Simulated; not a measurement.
# Cl2FSTa: single points with varied inputs, part 2 of 2

Gaussian basis; the settings change from run to run. Earlier steps stand in the parts before.

### 6 wPBEh/def2-SVP

This run has charge +1, multiplicity 2, atoms shaken by 0.03 Å, high accuracy.

File in.yaml:

```yaml
crystal:
  periodic: [false, false, false]
  atoms:
    - {symbol: F, position_ang: [0.308816, -0.203309, 1.856000]}
    - {symbol: Ta, position_ang: [0.024139, -0.018669, 0.053407]}
    - {symbol: S, position_ang: [1.375117, -1.239375, -0.959793]}
    - {symbol: Cl, position_ang: [-2.099991, -0.753014, -0.504204]}
    - {symbol: Cl, position_ang: [0.386140, 2.123206, -0.580939]}
basis:
  gaussian: {orbitals: def2-SVP}
total_charge: 1
magnetization: {spin_polarized: true, initial_magnetization: 1}
hamiltonian: {xc: {name: wPBEh}}
accuracy: high
output: {forces: true}
```

Launch:

```
$ dft run in.yaml --threads 4 --pin off --events-out ev --progress --plain --max-ram 10444MiB
```

Output:

```text
Functional definition: wPBEh
  name "wPBEh"
  cite "Heyd, Scuseria & Ernzerhof, J. Chem. Phys. 118, 8207 (2003) doi:10.1063/1.1564060"
  cite "Krukau, Vydrov, Izmaylov & Scuseria, J. Chem. Phys. 125, 224106 (2006) doi:10.1063/1.2404663"
  cite "Heyd & Scuseria, J. Chem. Phys. 120, 7274 (2004) doi:10.1063/1.1668634"
  cite "Ernzerhof & Perdew, J. Chem. Phys. 109, 3313 (1998) doi:10.1063/1.476928"
  cite "Perdew, Burke & Ernzerhof, Phys. Rev. Lett. 77, 3865 (1996) doi:10.1103/PhysRevLett.77.3865"
  parent pbe
  parameter a = 0.25
  parameter omega = 0.11/bohr
  exchange = wpbe_x - a*pbe_x_sr(omega) + a*exact_x_sr(omega)
  correlation = pbe_c
2017 factors; integrals over basis functions are off by at most 3.5e-9 eV
106 factors; integrals over basis functions are off by at most 1.2e-9 eV
mean field evaluation 1: about -40113.8177 eV, gradient 3.9e1 eV
mean field evaluation 2: about -40028.0967 eV, gradient 1.5e2 eV
mean field evaluation 4: about -40118.9718 eV, gradient 4.6e0 eV
mean field evaluation 8: about -40119.2245 eV, gradient 9.2e-1 eV
mean field evaluation 16: about -40119.2303 eV, gradient 4.5e-3 eV
mean field evaluation 32: about -40119.2303 eV, gradient 2.2e-5 eV
mean field evaluation 64: about -40119.0977 eV, gradient 6.8e-1 eV
mean field -40119.23027198 eV, -1474.3545187041 hartree, gradient 8.1e-8 eV, S^2 0.759431; 5 other end points of the search recorded, 0 dependent functions left out
the calculation of the forces begins
reference -40119.23027723 eV, -1474.3545188974 hartree; 36, 35 occupied and 64, 65 virtual orbitals, 2017 factors
Total energy: -40119.23027723 eV, -1474.3545188974 hartree
Atom 0 at     0.308816    -0.203309     1.856000 Å, force     0.138723    -0.091199    -0.006247 eV/Å
Atom 1 at     0.024139    -0.018669     0.053407 Å, force    -5.071392     3.568542     2.532150 eV/Å
Atom 2 at     1.375117    -1.239375    -0.959793 Å, force     3.515615    -3.162711    -2.743383 eV/Å
Atom 3 at    -2.099991    -0.753014    -0.504204 Å, force     1.264276     0.203416     0.194900 eV/Å
Atom 4 at     0.386140     2.123206    -0.580939 Å, force     0.152777    -0.518048     0.022581 eV/Å
Dipole moment:     0.145509    -0.107019    -0.315508 e Å
```

It took 34 s on 4 threads of Arm Neoverse N1, shared host; peak memory 0.76 GiB.

Largest force 6.698 eV/Å, ⟨S²⟩ 0.759.

### 7 B2GP-PLYP/def2-TZVPD

Set apart from the defaults: high accuracy.

File in.yaml:

```yaml
crystal:
  periodic: [false, false, false]
  atoms:
    - {symbol: F, position_ang: [0.303062, -0.210809, 1.891802]}
    - {symbol: Ta, position_ang: [0.023128, -0.023771, 0.069097]}
    - {symbol: S, position_ang: [1.436921, -1.263224, -0.954858]}
    - {symbol: Cl, position_ang: [-2.072802, -0.709132, -0.482755]}
    - {symbol: Cl, position_ang: [0.359692, 2.133136, -0.564687]}
basis:
  gaussian: {orbitals: def2-TZVPD}
hamiltonian: {xc: {name: B2GP-PLYP}}
accuracy: high
output: {forces: true}
```

Same command.

Output:

```text
Functional definition: B2GP-PLYP
  name "B2GP-PLYP"
  cite "Karton, Tarnopolsky, Lamère, Schatz & Martin, J. Phys. Chem. A 112, 12868 (2008) doi:10.1021/jp801805p"
  cite "Becke, Phys. Rev. A 38, 3098 (1988) doi:10.1103/PhysRevA.38.3098"
  cite "Lee, Yang & Parr, Phys. Rev. B 37, 785 (1988) doi:10.1103/PhysRevB.37.785"
  parameter a = 0.65
  parameter c = 0.36
  exchange = (1 - a)*b88_x + a*exact_x
  correlation = (1 - c)*lyp_c + c*(mp2_os + mp2_ss)
3450 factors; integrals over basis functions are off by at most 7.3e-7 eV
mean field evaluation 1: about -40120.1556 eV, gradient 4.9e1 eV
mean field evaluation 2: about -40120.3521 eV, gradient 4.9e1 eV
mean field evaluation 4: about -40125.6041 eV, gradient 1.0e1 eV
mean field evaluation 8: about -40125.7887 eV, gradient 8.0e-1 eV
mean field evaluation 16: about -40125.7903 eV, gradient 1.3e-3 eV
mean field -40125.79030249 eV, -1474.5955953791 hartree, gradient 8.0e-8 eV, S^2 0.000000; 0 other end points of the search recorded, 0 dependent functions left out
16 core orbitals not correlated: weight in the atoms' cores, before any rotation towards them, 1.000 or more for the frozen orbitals, at most 0.000 for the correlated occupied ones
reference -40125.79032348 eV, -1474.5955961503 hartree; 20, 20 occupied and 185, 185 virtual orbitals, 3450 factors
second order -36.73778088 eV of doubles, -0.00000000 eV of singles
the calculation of the forces begins
mean field evaluation 32: about -40125.5011 eV, gradient 1.3e0 eV
Total energy: -40139.01592460 eV, -1475.0816280268 hartree
Atom 0 at     0.303062    -0.210809     1.891802 Å, force     0.085276    -0.060528     0.432040 eV/Å
Atom 1 at     0.023128    -0.023771     0.069097 Å, force    -0.277260     0.238068     0.021627 eV/Å
Atom 2 at     1.436921    -1.263224    -0.954858 Å, force     0.402116    -0.352372    -0.284211 eV/Å
Atom 3 at    -2.072802    -0.709132    -0.482755 Å, force    -0.271840    -0.107435    -0.079135 eV/Å
Atom 4 at     0.359692     2.133136    -0.564687 Å, force     0.061708     0.282268    -0.090321 eV/Å
Dipole moment:    -0.159308     0.137460     0.039224 e Å
```

Wall time 94 s (4 threads of Arm Neoverse N1, shared host); peak memory 1.4 GiB.

Largest force 0.606 eV/Å, dipole 1.03 D.

### 8 revPBE/def2-SVPD

This run has atoms shaken by 0.15 Å.

File in.yaml:

```yaml
crystal:
  periodic: [false, false, false]
  atoms:
    - {symbol: F, position_ang: [0.646690, -0.105875, 1.868085]}
    - {symbol: Ta, position_ang: [0.104179, -0.097331, 0.039848]}
    - {symbol: S, position_ang: [1.233703, -1.145027, -0.824104]}
    - {symbol: Cl, position_ang: [-2.210155, -0.482976, -0.384399]}
    - {symbol: Cl, position_ang: [0.358438, 2.184264, -0.654493]}
basis:
  gaussian: {orbitals: def2-SVPD}
hamiltonian: {xc: {name: revPBE}}
```

Launched as before.

Output:

```text
Functional definition: revPBE
  name "revPBE"
  cite "Zhang & Yang, Phys. Rev. Lett. 80, 890 (1998) doi:10.1103/PhysRevLett.80.890"
  cite "Perdew, Burke & Ernzerhof, Phys. Rev. Lett. 77, 3865 (1996) doi:10.1103/PhysRevLett.77.3865"
  parameter kappa = 1.245
  parameter beta = 0.06672455060314922
  exchange = pbe_x(kappa = kappa, mu = beta*pi^2/3)
  correlation = pbe_c(beta = beta)
1323 factors; their error is unknown
mean field evaluation 1: about -40130.1392 eV, gradient 4.2e1 eV
mean field evaluation 2: about -40108.0801 eV, gradient 1.2e2 eV
mean field evaluation 4: about -40133.5469 eV, gradient 7.6e0 eV
mean field evaluation 8: about -40133.6792 eV, gradient 1.6e-1 eV
mean field evaluation 16: about -40133.6310 eV, gradient 1.4e-4 eV
mean field -40133.63095723 eV, -1474.8837341260 hartree, gradient 3.7e-5 eV, S^2 0.000000; 0 other end points of the search recorded, 0 dependent functions left out
reference -40133.63102154 eV, -1474.8837364893 hartree; 36, 36 occupied and 103, 103 virtual orbitals, 1323 factors
Total energy: -40133.63102154 eV, -1474.8837364893 hartree
```

Run time: 2.6 s. Hardware: 4 threads of Arm Neoverse N1, shared host.

### 9 r2SCAN/def2-TZVPD

Options: high accuracy.

File in.yaml:

```yaml
crystal:
  periodic: [false, false, false]
  atoms:
    - {symbol: F, position_ang: [0.303062, -0.210809, 1.891802]}
    - {symbol: Ta, position_ang: [0.023128, -0.023771, 0.069097]}
    - {symbol: S, position_ang: [1.436921, -1.263224, -0.954858]}
    - {symbol: Cl, position_ang: [-2.072802, -0.709132, -0.482755]}
    - {symbol: Cl, position_ang: [0.359692, 2.133136, -0.564687]}
basis:
  gaussian: {orbitals: def2-TZVPD}
hamiltonian: {xc: {name: r2SCAN}}
accuracy: high
```

Same command.

Output:

```text
Functional definition: r2SCAN
  name "r2SCAN"
  cite "Furness, Kaplan, Ning, Perdew & Sun, J. Phys. Chem. Lett. 11, 8208 (2020) doi:10.1021/acs.jpclett.0c02405"
  cite "Furness, Kaplan, Ning, Perdew & Sun, J. Phys. Chem. Lett. 11, 9248 (2020) doi:10.1021/acs.jpclett.0c03077"
  parent r2scan
  parameter k0 = 0.174
  parameter k1 = 0.065
  parameter a1 = 4.9479
  exchange = r2scan_x(k0 = k0, k1 = k1, a1 = a1)
  correlation = r2scan_c
3450 factors; integrals over basis functions are off by at most 7.3e-7 eV
mean field evaluation 1: about -40153.1001 eV, gradient 4.5e1 eV
mean field evaluation 2: about -40109.0468 eV, gradient 1.6e2 eV
mean field evaluation 4: about -40155.4608 eV, gradient 2.3e1 eV
mean field evaluation 8: about -40156.8017 eV, gradient 7.3e-1 eV
mean field evaluation 16: about -40156.7991 eV, gradient 2.4e-4 eV
mean field -40156.79910748 eV, -1475.7351479439 hartree, gradient 5.0e-8 eV, S^2 0.000000; 0 other end points of the search recorded, 0 dependent functions left out
reference -40156.79910963 eV, -1475.7351480228 hartree; 36, 36 occupied and 185, 185 virtual orbitals, 3450 factors
Total energy: -40156.79910963 eV, -1475.7351480228 hartree
```

Run time: 32 s. Hardware: 4 threads of Arm Neoverse N1, shared host; peak memory 1.2 GiB.

### 10 BLYP/def2-SVPD

This run has D3(BJ) with three-body dispersion, high accuracy.

Edit in.yaml of step 9 so:

```diff
@@ -9,4 +9,5 @@
 basis:
-  gaussian: {orbitals: def2-TZVPD}
-hamiltonian: {xc: {name: r2SCAN}}
+  gaussian: {orbitals: def2-SVPD}
+hamiltonian: {xc: {name: BLYP}, dispersion: d3bjatm}
 accuracy: high
+output: {forces: true}
```

Same command.

Output:

```text
Functional definition: BLYP
  name "BLYP"
  cite "Becke, Phys. Rev. A 38, 3098 (1988) doi:10.1103/PhysRevA.38.3098"
  cite "Lee, Yang & Parr, Phys. Rev. B 37, 785 (1988) doi:10.1103/PhysRevB.37.785"
  parameter beta = 0.0042
  parameter a = 0.04918
  parameter b = 0.132
  parameter c = 0.2533
  parameter d = 0.349
  exchange = b88_x(beta = beta)
  correlation = lyp_c(a = a, b = b, c = c, d = d)
2631 factors; integrals over basis functions are off by at most 3.3e-9 eV
mean field evaluation 1: about -40138.3250 eV, gradient 4.8e1 eV
mean field evaluation 2: about -40054.6605 eV, gradient 2.1e2 eV
mean field evaluation 4: about -40140.0279 eV, gradient 3.4e1 eV
mean field evaluation 8: about -40143.0595 eV, gradient 4.9e-1 eV
mean field evaluation 16: about -40143.0611 eV, gradient 1.1e-4 eV
mean field -40143.06112021 eV, -1475.2302862235 hartree, gradient 4.3e-8 eV, S^2 0.000000; 0 other end points of the search recorded, 0 dependent functions left out
the calculation of the forces begins
reference -40143.06116953 eV, -1475.2302880360 hartree; 36, 36 occupied and 103, 103 virtual orbitals, 2631 factors
Total energy: -40143.49609884 eV, -1475.2462713933 hartree
Atom 0 at     0.303062    -0.210809     1.891802 Å, force     0.248056    -0.173826     1.334527 eV/Å
Atom 1 at     0.023128    -0.023771     0.069097 Å, force    -0.442879     0.372846    -0.219656 eV/Å
Atom 2 at     1.436921    -1.263224    -0.954858 Å, force     0.846040    -0.741469    -0.602794 eV/Å
Atom 3 at    -2.072802    -0.709132    -0.482755 Å, force    -0.812608    -0.297796    -0.239660 eV/Å
Atom 4 at     0.359692     2.133136    -0.564687 Å, force     0.161391     0.840245    -0.272417 eV/Å
Dipole moment:    -0.183830     0.158963     0.057099 e Å
```

Run time: 11 s. Hardware: 4 threads of Arm Neoverse N1, shared host; peak memory 0.48 GiB.

Largest force 1.368 eV/Å, dipole 1.20 D.

### 11 The runs in one table

| level | charge | multiplicity | geometry | functions | energy (eV) | time |
| --- | --- | --- | --- | --- | --- | --- |
| PBE0/def2-SVPD | 0 | 1 | shaken | 139 | -40116.768 | 7.5 s |
| BLYP/def2-mTZVPP | 0 | 1 | shaken, point charge | 141 | -40157.908 | 10 s |
| revPBE0/def2-mTZVP | -1 | 2 | shaken | 121 | -40152.325 | 15 s |
| PBE-QIDH/def2-mTZVPP | 1 | 2 | relaxed | 141 | -40120.757 | 44 s |
| wPBEh/def2-SVP | 1 | 2 | shaken | 100 | -40119.230 | 34 s |
| B2GP-PLYP/def2-TZVPD | 0 | 1 | relaxed | 221 | -40139.016 | 94 s |
| revPBE/def2-SVPD | 0 | 1 | shaken | 139 | -40133.631 | 2.6 s |
| r2SCAN/def2-TZVPD | 0 | 1 | relaxed | 221 | -40156.799 | 32 s |
| BLYP/def2-SVPD | 0 | 1 | relaxed | 139 | -40143.496 | 11 s |

### 12 Outcome

The summary covers parts 1 to 2.

```
                                         quantity                       value
                                             runs                           9
                                         quickest     revPBE/def2-SVPD, 2.6 s
                                          slowest  B2GP-PLYP/def2-TZVPD, 94 s
spread of total energies, same state and geometry                     17.8 eV
                  dipole, same state and geometry              1.03 to 1.20 D
```

What this shows: Run time spans a factor of 36, from revPBE/def2-SVPD to B2GP-PLYP/def2-TZVPD. The jobs differ in tasks and options as well as level. Total energies at one charge and spin differ by 18 eV between levels, so only differences within one level mean anything. At the PBE0-D4/def2-TZVP geometry and in the same state, the sound runs without point charges leave forces up to 1.37 eV/Å (BLYP/def2-SVPD), against 44.3 eV/Å where the atoms were moved.
